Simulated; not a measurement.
# FePt3: tests of the settings, part 3 of 4

Aim, for FePt3: test the SCF method.

DFT PBE, scalar-relativistic, plane waves, PAW. Earlier steps stand in the parts before.

## Step 5: SCF method set to direct-min

The input, input.yaml:

```yaml
crystal:
  lattice:
    - [3.864, 0.0, 0.0]
    - [0.0, 3.864, 0.0]
    - [0.0, 0.0, 3.864]
  atoms:
    - { symbol: Fe, position: [0.0, 0.0, 0.0], spin: 3.6 }
    - { symbol: Pt, position: [0.0, 0.5, 0.5], spin: 0.42 }
    - { symbol: Pt, position: [0.5, 0.0, 0.5], spin: 0.42 }
    - { symbol: Pt, position: [0.5, 0.5, 0.0], spin: 0.42 }
basis:
  ecutwfc: 420
kpoints:
  mp_grid: { grid: [12, 12, 12] }
hamiltonian:
  xc: pbe
scf:
  occupations: { method: gaussian, width: 0.1 }
  algorithm: direct_min
output:
  forces: true
  stress: true
  eigenvalues: true
  populations: true
magnetization:
  spin_polarized: true
```

The run is started by

```
> dft run input.yaml --threads 1 --pin off --max-ram 2560MiB --backend cpu --events-out ev --progress --plain --runs-dir out
```

Log:

```text
Warning: RAYON_NUM_THREADS=1 ignored (pool sized by the plan → 1); use --threads N
Engine: dft, x86_64-unknown-linux-gnu
Pseudopotentials: kind: paw
Pseudopotential: Fe, paw, valence charge 16, recommended cutoff 420 eV (normal), Fe.paw
Pseudopotential: Pt, paw, valence charge 18, recommended cutoff 420 eV (normal), Pt.paw
Functional definition: PBE
  parameter kappa = 0.804
  parameter beta = 0.06672455060314922
  exchange = pbe_x(kappa = kappa, mu = beta*pi^2/3)
  correlation = pbe_c(beta = beta)
Crystal: 4 atoms, lattice volume = 57.691 Å³
Basis set: ecut = 420 eV, 1141 PW (Γ), exchange–correlation on 54×54×54 points (8 copies of the dense FFT grid, shifted against one another)
Bands: 45, of which v1, the nominal top of the filled ones, is band 35 counted from 1 (34 counted from 0)
Symmetry: 48 space group operations
Space group: Pm-3m (ITA 221), of the structure as read, at distance tolerance 3.9e-5 Å
Magnetic group: BNS 221.92 (UNI 1594), of the structure as read, at distance tolerance 3.9e-5 Å
k-points: 84 of 1728
Non-local potential: Fe, projectors of the file, l = 0: 3, l = 1: 2, l = 2: 3, l = 3: 1
Non-local potential: Pt, projectors of the file, l = 0: 3, l = 1: 2, l = 2: 2, l = 3: 1
PAW form: soft (Blöchl's): semilocal exchange-correlation on the pseudo side does not see the compensation charge
PAW one-centre angular grid: Fe, 590 points (default); XC on 64 Gauss nodes
PAW one-centre angular grid: Pt, 590 points (default); XC on 64 Gauss nodes
Initial density: superposition of atomic densities (chi_scale 0.1, normalization cell)
Starting moments: Σ|m| = 4.86 μB on 4 of 4 sites
Initial wavefunctions: pseudopotential atomic-orbital guess
Functional: x = pbe(κ = 0.804, μ = 0.2195149727645171), c = pbe(β = 0.06672455060314922)
iter 1 solved again at ethr=5.55e-3 eV; its pass at ethr=1.00e-1 eV (dr2=3.89e0 eV) is discarded
SCF iter   1: F=—  HF=-42050.557968 eV  |F-HF|=—  |Δ(HF+E_count)|=         —  Δρ=4.50e-2 (↑3.71e-2 ↓4.50e-2)  dr2=3.91e0  dr2_m=3.76e-2  M=4.344 μB ∫|m|=4.390 μB  β_m=0.30  ethr=5.55e-3  ⟨swp⟩=2.5  Hψ=36069  notcnv=0
Mixer restart at iter 1: flushing history
preconditioner: auto → Kerker (q_TF=auto, 2.818 Å⁻¹)  [metal: Δε(μ)=0.003 eV  Ē_g=9.475 eV  σ=0.100 eV  W_gap=0.02  n_scr=26 (ndim 8)  ℏωp=30.1 eV  f_vac=0.000  D(μ)=4.78/eV (n_scr^D=56)]
spin=Collinear: Kerker preconditioning applied to the charge; magnetization (m = ρ↑ − ρ↓) channel mixes plain (no charge-response kernel on spin).
SCF iter   2: F=—  HF=-42050.270642 eV  |F-HF|=—  |Δ(HF+E_count)|=   2.87e-1  Δρ=3.28e-2 (↑2.62e-2 ↓3.28e-2)  dr2=2.14e0  dr2_m=1.94e-2  M=4.315 μB ∫|m|=4.381 μB  β_m=0.65  ethr=5.55e-3  ⟨swp⟩=2.0  Hψ=15120  notcnv=0
iter 3 solved again at ethr=1.02e-4 eV; its pass at ethr=3.05e-3 eV (dr2=7.16e-2 eV) is discarded
SCF iter   3: F=—  HF=-42050.256346 eV  |F-HF|=—  |Δ(HF+E_count)|=   1.43e-2  Δρ=8.89e-3 (↑8.89e-3 ↓7.24e-3)  dr2=7.22e-2  dr2_m=3.57e-3  M=4.325 μB ∫|m|=4.466 μB  β_m=0.67  ethr=1.02e-4  ⟨swp⟩=2.3  Hψ=33875  notcnv=0  defer=9
SCF iter   4: F=—  HF=-42050.256765 eV  |F-HF|=—  |Δ(HF+E_count)|=   4.19e-4  Δρ=4.51e-3 (↑4.51e-3 ↓3.85e-3)  dr2=4.51e-2  dr2_m=8.53e-4  M=4.313 μB ∫|m|=4.465 μB  ethr=1.02e-4  ⟨swp⟩=3.3  Hψ=18070  notcnv=0  defer=14
Mixer restart at iter 4: flushing history
SCF iter   5: F=—  HF=-42050.264920 eV  |F-HF|=—  |Δ(HF+E_count)|=   8.16e-3  Δρ=5.12e-3 (↑1.26e-3 ↓5.12e-3)  dr2=2.12e-2  dr2_m=3.10e-3  M=4.401 μB ∫|m|=4.558 μB  ethr=6.44e-5  ⟨swp⟩=3.1  Hψ=16684  notcnv=0  defer=12
SCF iter   6: F=—  HF=-42050.262407 eV  |F-HF|=—  |Δ(HF+E_count)|=   2.51e-3  Δρ=4.06e-4 (↑1.42e-4 ↓4.06e-4)  dr2=1.08e-4  dr2_m=1.58e-5  M=4.375 μB ∫|m|=4.535 μB  ethr=3.03e-5  ⟨swp⟩=2.1  Hψ=13619  notcnv=0  defer=6
SCF iter   7: F=—  HF=-42050.262408 eV  |F-HF|=—  |Δ(HF+E_count)|=   9.78e-7  Δρ=1.52e-5 (↑1.42e-5 ↓1.52e-5)  dr2=2.62e-7  dr2_m=4.60e-8  M=4.374 μB ∫|m|=4.535 μB  ethr=1.54e-7  ⟨swp⟩=3.5  Hψ=14878  notcnv=0  defer=4
Mixer restart at iter 7: flushing history
SCF iter   8: F=—  HF=-42050.262409 eV  |F-HF|=—  |Δ(HF+E_count)|=   3.24e-7  Δρ=4.25e-6 (↑3.33e-6 ↓4.25e-6)  dr2=2.21e-8  dr2_m=1.65e-9  M=4.374 μB ∫|m|=4.535 μB  β_m=0.67  ethr=3.75e-10  ⟨swp⟩=4.0  Hψ=19777  notcnv=0  defer=2
SCF iter   9: F=—  HF=-42050.262409 eV  |F-HF|=—  |Δ(HF+E_count)|=   1.15e-8  Δρ=1.13e-6 (↑9.03e-7 ↓1.13e-6)  dr2=1.47e-9  dr2_m=1.57e-10  M=4.374 μB ∫|m|=4.535 μB  ethr=3.16e-11  ⟨swp⟩=3.0  Hψ=15928  notcnv=0  defer=2
Mixer restart at iter 9: flushing history
SCF iter  10: F=-42050.262409 eV  HF=-42050.262409 eV  |F-HF|=3.13e-10  |Δ(HF+E_count)|=   2.52e-9  Δρ=5.86e-7 (↑5.86e-7 ↓2.65e-7)  dr2=2.26e-10  dr2_m=2.07e-11  M=4.374 μB ∫|m|=4.535 μB  ethr=2.10e-12  ⟨swp⟩=3.8  Hψ=17990  notcnv=0  defer=1
iter 11 did not close the SCF: its close was put off until two iterations running show no level that it waits for move by more than its bar (scf_convergence_deferred on its scf_iter line)
SCF iter  11: F=-42050.262409 eV  HF=-42050.262409 eV  |F-HF|=3.20e-10  |Δ(HF+E_count)|=    0.00e0  Δρ=5.87e-7 (↑5.87e-7 ↓2.68e-7)  dr2=2.27e-10  dr2_m=2.08e-11  M=4.374 μB ∫|m|=4.535 μB  ethr=2.01e-12 (applied; sched 1.00e-12)  ⟨swp⟩=3.9  Hψ=18931  notcnv=0
iter 12 did not close the SCF: its close was put off until two iterations running show no level that it waits for move by more than its bar (scf_convergence_deferred on its scf_iter line)
SCF iter  12: F=-42050.262409 eV  HF=-42050.262409 eV  |F-HF|=5.82e-11  |Δ(HF+E_count)|=  2.91e-11  Δρ=1.69e-7 (↑1.61e-7 ↓1.69e-7)  dr2=7.30e-11  dr2_m=2.16e-13  M=4.374 μB ∫|m|=4.535 μB  ethr=1.49e-12 (applied; sched 1.00e-12)  ⟨swp⟩=2.0  Hψ=13555  notcnv=0
SCF iter  13: F=-42050.262409 eV  HF=-42050.262409 eV  |F-HF|=0.00e0  |Δ(HF+E_count)|=    0.00e0  Δρ=1.51e-8 (↑1.51e-8 ↓1.22e-8)  dr2=2.88e-14  dr2_m=8.02e-14  M=4.374 μB ∫|m|=4.535 μB  ethr=1.44e-12 (applied; sched 1.00e-12)  ⟨swp⟩=2.0  Hψ=13547  notcnv=0
SCF 1 converged in 13 iterations: F = -42050.262409 eV  dr2 = 2.88e-14
SCF converged after 13 iterations
Magnetization: 4.3742 μB (37.1871 up, 32.8129 down)
Absolute magnetization: 4.5354 μB (∫|ρ↑−ρ↓|, with the PAW one-centre terms)
Spin contamination: 0.0988 ħ² per cell (⟨S²⟩ above its minimum at these occupations)
Per-site moments (μB) at R_I (Å): [(3.2690895309946706, 1.127057498533238), (0.3838904331923704, 1.127057498533238), (0.3838904331923705, 1.127057498533238), (0.3838904331923698, 1.127057498533238)]
Free energy (F): -42050.262409 eV
Harris-Foulkes:  -42050.262409 eV  (|F-HF|=0.00e0)
Internal energy: -42050.242679 eV  (E = F + TS)
E sigma→0 (E₀):  -42050.252544 eV
Entropy (-TS):   -0.019729 eV (-4.932 meV/atom)
Fermi energy:    22.307429 eV
--- Per-component energies (eV) ---
  E_band       = -622.942877
  E_kinetic    = 2260.407090
  E_local      = -6564.654889  (includes V_loc(G=0)·N_el)
  E_nonlocal   = 822.198343
  E_hartree    = 2543.941174
  E_xc         = -903.824978
  E_vxc        = -1061.122859  (∫ρ·V_xc dr)
  E_paw        = -29730.518460  (= ΣΔE_a)
  E_vpaw       = -1167.654356  (= ΣTr[D̂ρ^β])
  E_aug_tail   = 0.001453  (compensation charges beyond the density's cutoff)
  E_ewald      = -10477.792411
  E_smearing   = -0.019729  (= −TS)
  E_closure    = 0.000000  (closes the sum)
  Σ components = -42050.262409   (vs F -42050.262409, Δ=0.00e0)
--- Forces (eV/Å), atoms counted from 1 ---
  atom   1  Fe     0.00000000     0.00000000     0.00000000
  atom   2  Pt     0.00000000    -0.00000000     0.00000000
  atom   3  Pt     0.00000000     0.00000000     0.00000000
  atom   4  Pt     0.00000000     0.00000000     0.00000000
  max |Σ_I F_I| component: 9.10e-29 eV/Å
--- Stress (GPa, compression-positive) ---
        9.202793       0.000000       0.000000
        0.000000       9.202793       0.000000
       -0.000000       0.000000       9.202793
  P = ⅓ Tr σ = 9.2028 GPa (92.028 kbar)
--- Band table (eV; the first three rows and the last of 168) ---
  k-point 0 ↑: bands = ["-76.4676", "-76.4262", "-76.4262", "-67.3432", "-33.3773", "-33.3773", "-33.3773", "-30.8980", "-30.8980", "-30.8980", "-30.6538", "-30.6538", "-30.6538", "-30.5272", "-30.5272", "-30.5272", "12.0870", "14.8349", "15.4642", "15.4642", "15.6884", "15.6884", "15.6884", "18.3848", "18.3848", "18.3848", "19.8216", "19.8216", "21.2593", "21.2593", "21.2593", "21.4198", "21.4198", "22.2277", "22.7233", "22.7233", "22.7233", "23.8213", "23.8213", "23.8213", "30.6969", "30.6969", "31.9425", "33.0839", "33.0839"]
  k-point 1 ↑: bands = ["-76.4669", "-76.4268", "-76.4262", "-67.3432", "-33.3772", "-33.3772", "-33.3772", "-30.8946", "-30.8946", "-30.8923", "-30.6547", "-30.6547", "-30.6540", "-30.5340", "-30.5299", "-30.5299", "12.1797", "14.8959", "15.4936", "15.5352", "15.7225", "15.7427", "15.7427", "18.3350", "18.4229", "18.4229", "19.7766", "19.8342", "21.0473", "21.0473", "21.2546", "21.3203", "21.3997", "22.1433", "22.2986", "22.2986", "22.7235", "23.3766", "24.4096", "24.4096", "30.6537", "30.7875", "32.1285", "33.1504", "33.1504"]
  k-point 2 ↑: bands = ["-76.4651", "-76.4286", "-76.4262", "-67.3432", "-33.3768", "-33.3768", "-33.3767", "-30.8849", "-30.8849", "-30.8752", "-30.6577", "-30.6577", "-30.6547", "-30.5540", "-30.5374", "-30.5374", "12.4530", "15.0699", "15.5736", "15.7411", "15.8228", "15.9050", "15.9050", "18.1917", "18.5369", "18.5369", "19.6478", "19.8700", "20.4754", "20.4754", "21.0334", "21.2423", "21.3330", "21.7397", "21.7397", "21.9077", "22.3490", "22.7242", "25.4185", "25.4185", "30.4897", "30.5327", "33.1228", "33.1228", "33.2332"]
  k-point 83 ↓: bands = ["-76.2088", "-76.2088", "-76.2088", "-63.6110", "-30.7655", "-30.5811", "-30.5811", "-30.5811", "-30.2870", "-30.2870", "-30.2401", "-30.2401", "-30.2401", "-29.7049", "-29.7049", "-29.7049", "15.3203", "15.3434", "15.3434", "15.3434", "18.3507", "18.3507", "18.3507", "19.2429", "19.2429", "19.2429", "20.0048", "20.0048", "21.5615", "21.5615", "21.5615", "21.7645", "22.5616", "22.5616", "22.5616", "23.1239", "23.1239", "23.1239", "23.3679", "23.3679", "28.0324", "28.0324", "28.0324", "29.8727", "37.0171"]
--- Löwdin populations: 4 sites ---
  site symbol       q [e]    m [muB]
     0     Fe     15.4281     3.2238
     1     Pt     17.9593     0.4096
     2     Pt     17.9593     0.4096
     3     Pt     17.9593     0.4096
  spilling = 0.009914 (of n_electrons = 70.000000)
```

It took 2.6 min on 1 thread of Intel Xeon at 2.70GHz, shared host; peak memory 1.4 GiB.

Read-out: -10512.5631 eV/atom at zero smearing, pressure 9.20 GPa and no gap on the mesh. Site moments in spheres: Fe +3.27, Pt +0.38 (×3) μB; cell moment 4.37 μB.

[end of part 3 of 4]
